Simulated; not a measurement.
# YbCu4Ag (F-43m): the equilibrium volume

Aim: the volume at which the pressure of YbCu4Ag (F-43m) vanishes.

Computed with an electronic-structure code (DFT PBE, scalar-relativistic, plane waves, PAW, unless a step's input says otherwise).

1 further run of the same task is left out (it didn't finish). Runs told in other sessions of the task aren't counted.

**1. The structure to begin with**

Symmetry: F-43m, No. 216, cubic system. The conventional cell has a = 7.118 Å, b = 7.118 Å, c = 7.118 Å, α = 90.00°, β = 90.00°, γ = 90.00°. Ag (site symmetry -43m) is surrounded by 12 Cu at 2.95 Å and 4 Yb at 3.08 Å. Cu (site symmetry 3m) is surrounded by 6 Cu at 2.51 to 2.53 Å and 3 Ag at 2.95 Å and 3 Yb at 2.95 Å. Around Yb (site symmetry -43m) lie 12 Cu at 2.95 Å and 4 Ag at 3.08 Å.

Structure file:

```cif
data_structure
_symmetry_space_group_name_H-M 'F-43m'
_symmetry_Int_Tables_number 216
_cell_length_a 7.1177
_cell_length_b 7.1177
_cell_length_c 7.1177
_cell_angle_alpha 90.000
_cell_angle_beta 90.000
_cell_angle_gamma 90.000
_cell_volume 360.60
loop_
_atom_site_label
_atom_site_type_symbol
_atom_site_symmetry_multiplicity
_atom_site_Wyckoff_symbol
_atom_site_fract_x
_atom_site_fract_y
_atom_site_fract_z
_atom_site_occupancy
Ag1 Ag 4 d 0.25000 0.25000 0.75000 1
Cu1 Cu 16 e 0.37550 0.12450 0.12450 1
Yb1 Yb 4 a 0.00000 0.00000 0.00000 1
```

**2. The first run (PBE, 4×4×4 mesh)**

The input, input.yaml:

```yaml
crystal:
  lattice:
    - [0.0, 3.55886526, 3.55886526]
    - [3.55886526, 0.0, 3.55886526]
    - [3.55886526, 3.55886526, 0.0]
  atoms:
    - { symbol: Ag, position: [0.25, 0.25, 0.25] }
    - { symbol: Cu, position: [0.62450433, 0.12648701, 0.62450433] }
    - { symbol: Cu, position: [0.62450433, 0.62450433, 0.12648701] }
    - { symbol: Cu, position: [0.62450433, 0.62450433, 0.62450433] }
    - { symbol: Cu, position: [0.12648701, 0.62450433, 0.62450433] }
    - { symbol: Yb, position: [0.0, 0.0, 0.0] }
basis:
  ecutwfc: 420
kpoints:
  mp_grid: { grid: [4, 4, 4] }
hamiltonian:
  xc: pbe
scf:
  occupations: { method: gaussian, width: 0.1 }
output:
  forces: true
  stress: true
  eigenvalues: true
```

The run is started by

```
$ dft run input.yaml --threads 8 --pin off --max-ram 14336MiB --backend cpu --events-out ev --progress --plain --runs-dir out
```

Output, cut to the lines that bear on the results:

```text
Warning: RAYON_NUM_THREADS=8 ignored (pool sized by the plan → 8); use --threads N
[...]
Pseudopotentials: kind: paw
Pseudopotential: Ag, paw, valence charge 19, recommended cutoff 420 eV (normal), Ag.paw
Pseudopotential: Cu, paw, valence charge 19, recommended cutoff 420 eV (normal), Cu.paw
Pseudopotential: Yb, paw, valence charge 24, recommended cutoff 420 eV (normal), Yb.paw
Functional definition: PBE
[...]
Crystal: 6 atoms, lattice volume = 90.150 Å³
Basis set: ecut = 420 eV, 1807 PW (Γ), exchange–correlation on 72×72×72 points (8 copies of the dense FFT grid, shifted against one another)
Bands: 72, of which v1, the nominal top of the filled ones, is band 60 counted from 1 (59 counted from 0)
Symmetry: 24 space group operations
Space group: F-43m (ITA 216), of the structure as read, at distance tolerance 4.5e-5 Å
k-points: 8 of 64 (time reversal used)
[...]
SCF iter   1: F=—  HF=-47887.078841 eV  |F-HF|=—  |Δ(HF+E_count)|=         —  Δρ=1.16e-2  dr2=1.27e-1  ethr=1.77e-3  ⟨swp⟩=5.1  Hψ=2291  notcnv=0  defer=11
[...]
SCF iter   9: F=-47887.068920 eV  HF=-47887.068920 eV  |F-HF|=7.61e-8  |Δ(HF+E_count)|=   2.49e-8  Δρ=9.39e-6  dr2=8.97e-8  ethr=8.40e-11  ⟨swp⟩=9.9  Hψ=2770  notcnv=0
[...]
SCF converged after 9 iterations
Free energy (F): -47887.068920 eV
[...]
E sigma→0 (E₀):  -47887.040100 eV
Entropy (-TS):   -0.057641 eV (-9.607 meV/atom)
Fermi energy:    16.572103 eV
[...]
--- Forces (eV/Å), atoms counted from 1 ---
  atom   1  Ag     0.00000000    -0.00000000     0.00000000
  atom   2  Cu    -0.01823433     0.01823433    -0.01823433
  atom   3  Cu    -0.01823433    -0.01823433     0.01823433
  atom   4  Cu     0.01823433     0.01823433     0.01823433
  atom   5  Cu     0.01823433    -0.01823433    -0.01823433
  atom   6  Yb     0.00000000     0.00000000     0.00000000
[...]
--- Stress (GPa, compression-positive) ---
        2.104726      -0.000000       0.000000
       -0.000000       2.104726      -0.000000
        0.000000      -0.000000       2.104726
  P = ⅓ Tr σ = 2.1047 GPa (21.047 kbar)
--- Band table (eV; the first three rows and the last of 8) ---
[...]
```

It took 1.2 s on 8 threads of Arm Neoverse V2, shared host; peak memory 0.54 GiB.

This gives: volume 15.025 Å³/atom, pressure 2.10 GPa, metallic.

(Continued in part 2 of 2.)
